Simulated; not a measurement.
# GaIr2: what a guessed cell relaxes into, part 3 of 3

The task: take a trial cell of GaIr2 to zero force and stress.

DFT PBE, scalar-relativistic, plane waves, PAW.

### Step 4. Spin check on a coarse mesh

Contents of input.yaml:

```yaml
crystal:
  lattice:
    - [4.0499836201, 0.0, 0.0]
    - [0.0, 4.0499836201, 0.0]
    - [0.0, 0.0, 3.0077335211]
  atoms:
    - { symbol: Ga, position: [0.0, 0.0, 0.0] }
    - { symbol: Ir, position: [0.5, 0.0, 0.5], spin: 1.0 }
    - { symbol: Ir, position: [0.0, 0.5, 0.5], spin: 1.0 }
basis:
  ecutwfc: 420
kpoints:
  mp_grid: { grid: [4, 4, 6] }
hamiltonian:
  xc: pbe
scf:
  occupations: { method: gaussian, width: 0.1 }
  lower_state_search: "off"
output:
  forces: true
  stress: true
  eigenvalues: true
  populations: true
magnetization:
  spin_polarized: true
```

Started as:

```
$ dft run input.yaml --threads 1 --pin off --max-ram 2560MiB --backend cpu --events-out ev --progress --plain --runs-dir out
```

Standard output (excerpt; [...] marks lines left out):

```text
[...]
SCF converged after 18 iterations
Magnetization: -0.0000 μB (23.5000 up, 23.5000 down)
Absolute magnetization: 0.0000 μB (∫|ρ↑−ρ↓|, with the PAW one-centre terms)
Spin contamination: 0.0000 ħ² per cell (⟨S²⟩ above its minimum at these occupations)
[...]
--- Stress (GPa, compression-positive) ---
        0.023089      -0.000000      -0.000000
       -0.000000       0.023089      -0.000000
       -0.000000      -0.000000       0.082630
  P = ⅓ Tr σ = 0.0429 GPa (0.429 kbar)
--- Band table (eV; the first three rows and the last of 48) ---
[...]
--- Löwdin populations: 3 sites ---
  site symbol       q [e]    m [muB]
     0     Ga     13.5524    -0.0000
     1     Ir     16.6066    -0.0000
     2     Ir     16.6066    -0.0000
  spilling = 0.004988 (of n_electrons = 47.000000)
```

Run time: 8.1 s. Hardware: 1 thread of Arm Neoverse V2, shared host; peak memory 0.34 GiB.

Site by site:

```tsv
atom	Löwdin electrons
Ga1	13.55
Ir2	16.61
Ir3	16.61
```

The Löwdin counts miss 0.23 of the 47 electrons, which the atomic orbitals do not span, so they are no charges.

The same cell is solved with trial moments on Ir. The largest site moment that stays is 0.00 μB and the cell's total 0.00 μB. The workflow keeps spin only above 0.25 μB on a site, so the next run goes without spin.

### Step 5. Full relaxation

The end of the coarse run is made exact in the group found at a tolerance of 0.06 Å and reduced to its primitive cell.

Contents of input.yaml:

```yaml
crystal:
  lattice:
    - [4.0499836201, 0.0, 0.0]
    - [0.0, 4.0499836201, 0.0]
    - [0.0, 0.0, 3.0077335211]
  atoms:
    - { symbol: Ga, position: [0.0, 0.0, 0.0] }
    - { symbol: Ir, position: [0.5, 0.0, 0.5] }
    - { symbol: Ir, position: [0.0, 0.5, 0.5] }
basis:
  ecutwfc: 420
kpoints:
  mp_grid: { grid: [12, 12, 16] }
hamiltonian:
  xc: pbe
scf:
  occupations: { method: gaussian, width: 0.1 }
output:
  forces: true
  stress: true
  eigenvalues: true
relax:
  adjacent_minimum: "off"
  f_tol: 0.01
  max_steps: 80
  cell: { stress_tol: 0.05 }
```

Started as:

```
$ dft run input.yaml --threads 1 --pin off --max-ram 2560MiB --backend cpu --events-out ev --progress --plain --runs-dir out
```

Standard output:

```text
Warning: RAYON_NUM_THREADS=1 ignored (pool sized by the plan → 1); use --threads N
Engine: dft, aarch64-unknown-linux-gnu
Pseudopotentials: kind: paw
Pseudopotential: Ga, paw, valence charge 13, recommended cutoff 420 eV (normal), Ga.paw
Pseudopotential: Ir, paw, valence charge 17, recommended cutoff 420 eV (normal), Ir.paw
Functional definition: PBE
  parameter kappa = 0.804
  parameter beta = 0.06672455060314922
  exchange = pbe_x(kappa = kappa, mu = beta*pi^2/3)
  correlation = pbe_c(beta = beta)
Crystal: 3 atoms, lattice volume = 49.334 Å³
Basis set: ecut = 420 eV, 955 PW (Γ), exchange–correlation on 60×60×48 points (8 copies of the dense FFT grid, shifted against one another)
Bands: 29, of which v1, the nominal top of the filled ones, is band 24 counted from 1 (23 counted from 0)
Symmetry: 16 space group operations
Space group: P4/mmm (ITA 123), of the structure as read, at distance tolerance 3.7e-5 Å
k-points: 252 of 2304
Non-local potential: Ga, projectors of the file, l = 0: 2, l = 1: 2, l = 2: 3, l = 3: 1
Non-local potential: Ir, projectors of the file, l = 0: 3, l = 1: 2, l = 2: 2, l = 3: 1
PAW form: soft (Blöchl's): semilocal exchange-correlation on the pseudo side does not see the compensation charge
PAW one-centre angular grid: Ga, 590 points (default); XC on 64 Gauss nodes
PAW one-centre angular grid: Ir, 590 points (default); XC on 64 Gauss nodes
Initial density: superposition of atomic densities (neutral atoms: chi_scale 0, normalization atom), corrected by the library's trained network
Initial wavefunctions: pseudopotential atomic-orbital guess
Functional: x = pbe(κ = 0.804, μ = 0.2195149727645171), c = pbe(β = 0.06672455060314922)
SCF iter   1: F=—  HF=-27652.558650 eV  |F-HF|=—  |Δ(HF+E_count)|=         —  Δρ=6.54e-3  dr2=2.55e-2  ethr=1.77e-3  ⟨swp⟩=5.7  Hψ=27317  notcnv=0
preconditioner: auto → LDOS  [metal: Δε(μ)=0.002 eV  Ē_g=11.282 eV  σ=0.100 eV  W_gap=0.01  n_scr=18 (ndim 8)  ℏωp=29.4 eV  f_vac=0.013  D(μ)=3.64/eV (n_scr^D=38)  β→1.0]
SCF iter   2: F=—  HF=-27652.553534 eV  |F-HF|=—  |Δ(HF+E_count)|=   5.12e-3  Δρ=3.01e-3  dr2=3.99e-3  ethr=5.43e-5  ⟨swp⟩=2.0  Hψ=11875  notcnv=0  defer=32
SCF iter   3: F=—  HF=-27652.552750 eV  |F-HF|=—  |Δ(HF+E_count)|=   7.85e-4  Δρ=5.38e-4  dr2=1.59e-4  ethr=8.50e-6  ⟨swp⟩=2.8  Hψ=12317  notcnv=0  defer=32
SCF iter   4: F=—  HF=-27652.552718 eV  |F-HF|=—  |Δ(HF+E_count)|=   3.21e-5  Δρ=1.15e-4  dr2=4.50e-6  ethr=3.39e-7  ⟨swp⟩=2.0  Hψ=10704  notcnv=0  defer=32
SCF iter   5: F=—  HF=-27652.552708 eV  |F-HF|=—  |Δ(HF+E_count)|=   9.76e-6  Δρ=4.49e-5  dr2=5.34e-7  ethr=9.58e-9  ⟨swp⟩=2.0  Hψ=10838  notcnv=0  defer=32
SCF iter   6: F=-27652.552708 eV  HF=-27652.552708 eV  |F-HF|=1.28e-8  |Δ(HF+E_count)|=   6.85e-8  Δρ=1.37e-5  dr2=4.89e-8  ethr=2.13e-10  ⟨swp⟩=7.7  Hψ=32834  notcnv=0
SCF 1 converged in 6 iterations: F = -27652.552708 eV  dr2 = 4.89e-8
relax step   1: F+E_penalty+E_count = -27652.55270800 eV  Δ(F+E_penalty+E_count) = +0.000e0 eV  max|allowed force component| = 1.630e-28 eV/Å  Δτ_max = 0.0000 Å  P = -0.347 GPa  Ω = 49.334 Å³  (6 SCF iters, dr2 threshold 1.00e-7 eV, accepted)
Crystal: 3 atoms, lattice volume = 49.204 Å³
Initial density: handed on by an earlier stage of this run
Initial wavefunctions: those handed on with the density
iter 1 solved again at ethr=3.40e-7 eV; its pass at ethr=3.10e-3 eV (dr2=1.60e-4 eV) is discarded
SCF iter   1: F=—  HF=-27652.553237 eV  |F-HF|=—  |Δ(HF+E_count)|=         —  Δρ=5.23e-4  dr2=1.15e-4  ethr=3.40e-7  ⟨swp⟩=3.0  Hψ=36299  notcnv=0
preconditioner: auto → LDOS  [metal: Δε(μ)=0.003 eV  Ē_g=11.269 eV  σ=0.100 eV  W_gap=0.02  n_scr=18 (ndim 8)  ℏωp=29.5 eV  f_vac=0.012  D(μ)=3.65/eV (n_scr^D=38)  β→1.0]
SCF iter   2: F=—  HF=-27652.553207 eV  |F-HF|=—  |Δ(HF+E_count)|=   2.94e-5  Δρ=3.10e-4  dr2=3.02e-5  ethr=2.44e-7  ⟨swp⟩=2.1  Hψ=11696  notcnv=0
SCF iter   3: F=—  HF=-27652.553199 eV  |F-HF|=—  |Δ(HF+E_count)|=   8.71e-6  Δρ=6.05e-5  dr2=1.26e-6  ethr=6.43e-8  ⟨swp⟩=2.5  Hψ=12386  notcnv=0
SCF iter   4: F=-27652.553198 eV  HF=-27652.553198 eV  |F-HF|=1.26e-7  |Δ(HF+E_count)|=   2.84e-7  Δρ=1.56e-5  dr2=9.83e-8  ethr=6.38e-10  ⟨swp⟩=5.5  Hψ=29902  notcnv=0
SCF 2 converged in 4 iterations: F = -27652.553198 eV  dr2 = 9.83e-8
relax step   2: F+E_penalty+E_count = -27652.55319825 eV  Δ(F+E_penalty+E_count) = -4.903e-4 eV  max|allowed force component| = 3.221e-30 eV/Å  Δτ_max = 0.0000 Å  P = +0.137 GPa  Ω = 49.204 Å³  energy of the carried Pulay correction = +6.531e-5 eV  (4 SCF iters, dr2 threshold 3.00e-7 eV, accepted)
Crystal: 3 atoms, lattice volume = 49.245 Å³
Basis set: ecut = 420 eV, 953 PW (Γ), exchange–correlation on 60×60×48 points (8 copies of the dense FFT grid, shifted against one another)
iter 1 solved again at ethr=1.87e-7 eV; its pass at ethr=3.10e-3 eV (dr2=8.80e-5 eV) is discarded
SCF iter   1: F=—  HF=-27652.553292 eV  |F-HF|=—  |Δ(HF+E_count)|=         —  Δρ=4.28e-4  dr2=4.64e-5  ethr=1.87e-7  ⟨swp⟩=3.0  Hψ=36141  notcnv=0
preconditioner: auto → LDOS  [metal: Δε(μ)=0.002 eV  Ē_g=11.261 eV  σ=0.100 eV  W_gap=0.01  n_scr=18 (ndim 8)  ℏωp=29.5 eV  f_vac=0.012  D(μ)=3.63/eV (n_scr^D=38)  β→1.0]
SCF iter   2: F=—  HF=-27652.553276 eV  |F-HF|=—  |Δ(HF+E_count)|=   1.61e-5  Δρ=1.96e-4  dr2=1.06e-5  ethr=9.86e-8  ⟨swp⟩=2.0  Hψ=12630  notcnv=0
SCF iter   3: F=—  HF=-27652.553273 eV  |F-HF|=—  |Δ(HF+E_count)|=   3.10e-6  Δρ=4.79e-5  dr2=7.26e-7  ethr=2.25e-8  ⟨swp⟩=2.0  Hψ=12525  notcnv=0
SCF iter   4: F=-27652.553273 eV  HF=-27652.553273 eV  |F-HF|=1.98e-8  |Δ(HF+E_count)|=   1.73e-7  Δρ=8.77e-6  dr2=2.84e-8  ethr=2.55e-10  ⟨swp⟩=5.8  Hψ=30268  notcnv=0
SCF 3 converged in 4 iterations: F = -27652.553273 eV  dr2 = 2.84e-8
relax step   3: F+E_penalty+E_count = -27652.55327284 eV  Δ(F+E_penalty+E_count) = -7.459e-5 eV  max|allowed force component| = 1.236e-29 eV/Å  Δτ_max = 0.0000 Å  P = -0.052 GPa  Ω = 49.245 Å³  energy of the carried Pulay correction = +4.606e-5 eV  (4 SCF iters, dr2 threshold 1.20e-7 eV, accepted)
Crystal: 3 atoms, lattice volume = 49.233 Å³
iter 1 solved again at ethr=7.61e-9 eV; its pass at ethr=3.10e-3 eV (dr2=3.58e-6 eV) is discarded
SCF iter   1: F=—  HF=-27652.553295 eV  |F-HF|=—  |Δ(HF+E_count)|=         —  Δρ=8.89e-5  dr2=1.65e-6  ethr=7.61e-9  ⟨swp⟩=3.0  Hψ=35582  notcnv=0
preconditioner: auto → LDOS  [metal: Δε(μ)=0.001 eV  Ē_g=11.262 eV  σ=0.100 eV  W_gap=0.00  n_scr=18 (ndim 8)  ℏωp=29.5 eV  f_vac=0.012  D(μ)=3.64/eV (n_scr^D=38)  β→1.0]
SCF iter   2: F=—  HF=-27652.553287 eV  |F-HF|=—  |Δ(HF+E_count)|=   8.06e-6  Δρ=4.00e-5  dr2=4.26e-7  ethr=3.50e-9  ⟨swp⟩=2.0  Hψ=12577  notcnv=0
SCF iter   3: F=—  HF=-27652.553287 eV  |F-HF|=—  |Δ(HF+E_count)|=   1.36e-7  Δρ=1.07e-5  dr2=3.34e-8  ethr=9.06e-10  ⟨swp⟩=2.0  Hψ=12548  notcnv=0
SCF iter   4: F=-27652.553287 eV  HF=-27652.553287 eV  |F-HF|=3.36e-9  |Δ(HF+E_count)|=   1.58e-8  Δρ=2.90e-6  dr2=2.69e-9  ethr=2.97e-11  ⟨swp⟩=4.4  Hψ=25127  notcnv=0
SCF 4 converged in 4 iterations: F = -27652.553287 eV  dr2 = 2.69e-9
relax step   4: F+E_penalty+E_count = -27652.55328722 eV  Δ(F+E_penalty+E_count) = -1.438e-5 eV  max|allowed force component| = 4.076e-30 eV/Å  Δτ_max = 0.0000 Å  P = -0.000 GPa  Ω = 49.233 Å³  energy of the carried Pulay correction = +5.162e-5 eV  (4 SCF iters, dr2 threshold 1.39e-8 eV, accepted)
Basis set: ecut = 420 eV, 953 PW (Γ), exchange–correlation on 60×60×40 points (8 copies of the dense FFT grid, shifted against one another)
Initial wavefunctions: pseudopotential atomic-orbital guess (no wavefunctions were taken with the density)
iter 1 solved again at ethr=1.27e-7 eV; its pass at ethr=3.10e-3 eV (dr2=5.97e-5 eV) is discarded
SCF iter   1: F=—  HF=-27652.553260 eV  |F-HF|=—  |Δ(HF+E_count)|=         —  Δρ=1.57e-5  dr2=2.12e-8  ethr=1.27e-7  ⟨swp⟩=3.9  Hψ=47136  notcnv=0
eigensolver tolerance schedule: the retry pair's looser diagonalisation over-reported the residual by 2813.17 of it (diagonalisation noise at 0.13 of the residual, at the tolerance the schedule requests for it); recorded, not acted on — ethr = c·dr2/N_el stays at c = 1.0e-1
preconditioner: auto → LDOS  [metal: Δε(μ)=0.001 eV  Ē_g=11.262 eV  σ=0.100 eV  W_gap=0.01  n_scr=18 (ndim 8)  ℏωp=29.5 eV  f_vac=0.012  D(μ)=3.64/eV (n_scr^D=38)  β→1.0]
SCF iter   2: F=—  HF=-27652.553228 eV  |F-HF|=—  |Δ(HF+E_count)|=   3.23e-5  Δρ=3.95e-6  dr2=3.76e-9  ethr=4.51e-11  ⟨swp⟩=2.9  Hψ=15605  notcnv=0
SCF iter   3: F=—  HF=-27652.553228 eV  |F-HF|=—  |Δ(HF+E_count)|=   1.19e-9  Δρ=1.10e-6  dr2=3.64e-10  ethr=8.00e-12  ⟨swp⟩=2.0  Hψ=12469  notcnv=0
SCF iter   4: F=-27652.553228 eV  HF=-27652.553228 eV  |F-HF|=1.82e-11  |Δ(HF+E_count)|=  1.16e-10  Δρ=1.61e-7  dr2=9.94e-12  ethr=1.00e-12  ⟨swp⟩=4.7  Hψ=39239  notcnv=0
SCF 5 converged in 4 iterations: F = -27652.553228 eV  dr2 = 9.94e-12
relax step   5: F+E_penalty+E_count = -27652.55322800 eV  Δ(F+E_penalty+E_count) = +5.922e-5 eV  max|allowed force component| = 8.217e-30 eV/Å  Δτ_max = 0.0000 Å  P = +0.001 GPa  Ω = 49.233 Å³  stress off target by 2.96e-3 GPa  SCF on the basis re-selected at this cell (its energy is not comparable with the rows above)  (4 SCF iters)
basis re-selected at this cell: Δ(F+E_penalty+E_count) = +5.922e-5 eV, ΔP = +0.001 GPa vs the last step (what re-selecting the basis moved, of the pressure what is left beyond the Pulay correction that the steps carried, after the strain that the cell walked since its last selection, with what the two solves' SCF thresholds leave and, on support functions, any second-order correction that the steps lacked; it is no measure of the basis error at this ecutwfc). The dense FFT grid was sized anew with the basis: this SCF ran on 30×30×20 points, the steps before it on 30×30×24, so part of this shift can come from that change (see relax.cell in the input reference). This SCF's stress stands 2.96e-3 GPa from its target on what of the cell is left free (relax.cell.stress_tol is 5.00e-2 GPa) and its largest allowed force component is 8.22e-30 eV/Å (relax.f_tol is 1.00e-2 eV/Å): within both
SCF converged after 4 iterations
Free energy (F): -27652.553228 eV
Harris-Foulkes:  -27652.553228 eV  (|F-HF|=1.82e-11)
Internal energy: -27652.535050 eV  (E = F + TS)
E sigma→0 (E₀):  -27652.544139 eV
Entropy (-TS):   -0.018178 eV (-6.059 meV/atom)
Fermi energy:    17.129842 eV
--- Per-component energies (eV) ---
  E_band       = -344.451202
  E_kinetic    = 1363.545146
  E_local      = -4653.564274  (includes V_loc(G=0)·N_el)
  E_nonlocal   = 572.551167
  E_hartree    = 1952.776092
  E_xc         = -604.131122
  E_vxc        = -656.921013  (∫ρ·V_xc dr)
  E_paw        = -20436.270158  (= ΣΔE_a)
  E_vpaw       = -875.614455  (= ΣTr[D̂ρ^β])
  E_aug_tail   = 0.000028  (compensation charges beyond the density's cutoff)
  E_ewald      = -5847.441930
  E_smearing   = -0.018178  (= −TS)
  E_closure    = 0.000000  (closes the sum)
  Σ components = -27652.553228   (vs F -27652.553228, Δ=0.00e0)
--- Forces (eV/Å), atoms counted from 1 ---
  atom   1  Ga    -0.00000000     0.00000000     0.00000000
  atom   2  Ir     0.00000000     0.00000000     0.00000000
  atom   3  Ir     0.00000000     0.00000000     0.00000000
  max |Σ_I F_I| component: 1.32e-29 eV/Å
--- Stress (GPa, compression-positive) ---
       -0.000002       0.000000      -0.000000
        0.000000      -0.000002       0.000000
       -0.000000       0.000000       0.002956
  P = ⅓ Tr σ = 0.0010 GPa (0.010 kbar)
--- Band table (eV; the first three rows and the last of 252) ---
  k-point 0: bands = ["-74.3100", "-74.2897", "-31.3707", "-31.3707", "-31.1521", "-31.1112", "-31.0489", "-31.0489", "2.7555", "2.8816", "2.9221", "2.9221", "3.0158", "6.4546", "12.5543", "13.0408", "13.2480", "13.9035", "15.7907", "15.7907", "17.2856", "17.2856", "17.3586", "17.3586", "17.4810", "18.8914", "23.4416", "23.5192", "25.1686"]
  k-point 1: bands = ["-74.3098", "-74.2895", "-31.3701", "-31.3701", "-31.1581", "-31.1168", "-31.0485", "-31.0485", "2.7694", "2.8859", "2.9215", "2.9215", "3.0177", "6.5285", "12.5908", "13.0509", "13.2747", "14.0214", "15.3918", "15.3918", "17.2778", "17.2778", "17.4828", "17.7613", "17.7613", "18.8945", "22.9150", "23.4474", "25.4488"]
  k-point 2: bands = ["-74.3091", "-74.2889", "-31.3685", "-31.3685", "-31.1751", "-31.1328", "-31.0472", "-31.0472", "2.8088", "2.8980", "2.9199", "2.9199", "3.0228", "6.7478", "12.6925", "13.0798", "13.3454", "14.3710", "14.7112", "14.7112", "17.0880", "17.0880", "17.4878", "18.6370", "18.6370", "18.9032", "21.7883", "23.4640", "25.6840"]
  k-point 251: bands = ["-74.2943", "-74.2943", "-31.4505", "-31.2813", "-31.2813", "-31.2022", "-31.1860", "-30.9558", "2.7710", "2.7710", "2.9141", "3.0243", "3.1183", "9.4458", "13.2624", "13.4188", "13.4188", "14.8774", "15.9831", "16.1196", "16.1196", "16.6313", "17.1839", "17.1839", "18.5340", "18.5340", "20.6860", "22.7870", "22.7870"]
--- Relaxed structure (4 steps of the walk, 4 accepted, 1 SCFs on fresh bases) ---
  F+E_penalty+E_count = -27652.55322800 eV   max|allowed force component| = 8.217e-30 eV/Å   (the final SCF, on the basis selected at the relaxed cell)
  cell:  # Å, volume = 49.2331 Å³
    - [4.0579990672122905, -3.402763548513009e-33, 1.5418772329199573e-33]
    - [-3.402763548513009e-33, 4.0579990672122905, -1.0633636089103153e-34]
    - [1.1450801469561894e-33, -7.897104461766824e-35, 2.9897362226448267]
  atoms:
    - { symbol: Ga, position: [-6.91119702725674e-36, 4.486052880841199e-35, 2.100817247358673e-35] }
    - { symbol: Ir, position: [0.5, -1.9775958400369775e-35, 0.5] }
    - { symbol: Ir, position: [4.363979959378722e-37, 0.5, 0.5] }
```

It took 78 s on 1 thread of Arm Neoverse V2, shared host; peak memory 0.54 GiB.

Step by step:

```csv
step,energy from step 1 (eV/cell),largest force component (eV/Å),pressure (GPa),volume (Å³)
1,0.0000,0.0000,-0.35,49.33
2,-0.0005,0.0000,0.14,49.20
3,-0.0006,0.0000,-0.05,49.24
4,-0.0006,0.0000,0.00,49.23
5,-0.0005,0.0000,0.00,49.23
```

Step 1 is the start. Step 5 repeats the geometry before it on a plane-wave basis chosen anew for that cell, so its energy need not be comparable with the rows above.

|  | before | after | change |
| --- | --- | --- | --- |
| a (Å) | 4.050 | 4.058 | +0.2 % |
| b (Å) | 4.050 | 4.058 | +0.2 % |
| c (Å) | 3.008 | 2.990 | -0.6 % |
| volume (Å³/atom) | 16.44 | 16.41 | -0.2 % |
| shortest distance (Å) | 2.522 | 2.520 | -0.1 % |
| space group (0.01 Å) | P4/mmm | P4/mmm | same |

The run keeps the 16 symmetry operations of the start, so it could not have lowered the symmetry.

### Step 6. Summary of results

The summary covers parts 1 to 3. Changes of volume or cell count from the first structure of part 1.

| quantity | value |
| --- | --- |
| symmetry at the end (tolerance 0.05 Å) | space group P4/mmm (No. 123) |
| conventional cell | a = 4.058 Å, b = 4.058 Å, c = 2.990 Å, α = 90.00°, β = 90.00°, γ = 90.00° |
| volume | 16.41 Å³/atom |
| energy over the elements | +0.37 eV/atom |
| gap on the mesh | none (metal) |

In words: The space group P4/mmm (No. 123) is kept, and the volume per atom grows by 10.0 % from the first guess. The formation energy is positive, so the separate elements lie lower. No finished test with a distortion of lower symmetry is shown, so the end may be a saddle point. Spin-orbit coupling is left out for Ir. Other magnetic orders were not searched.
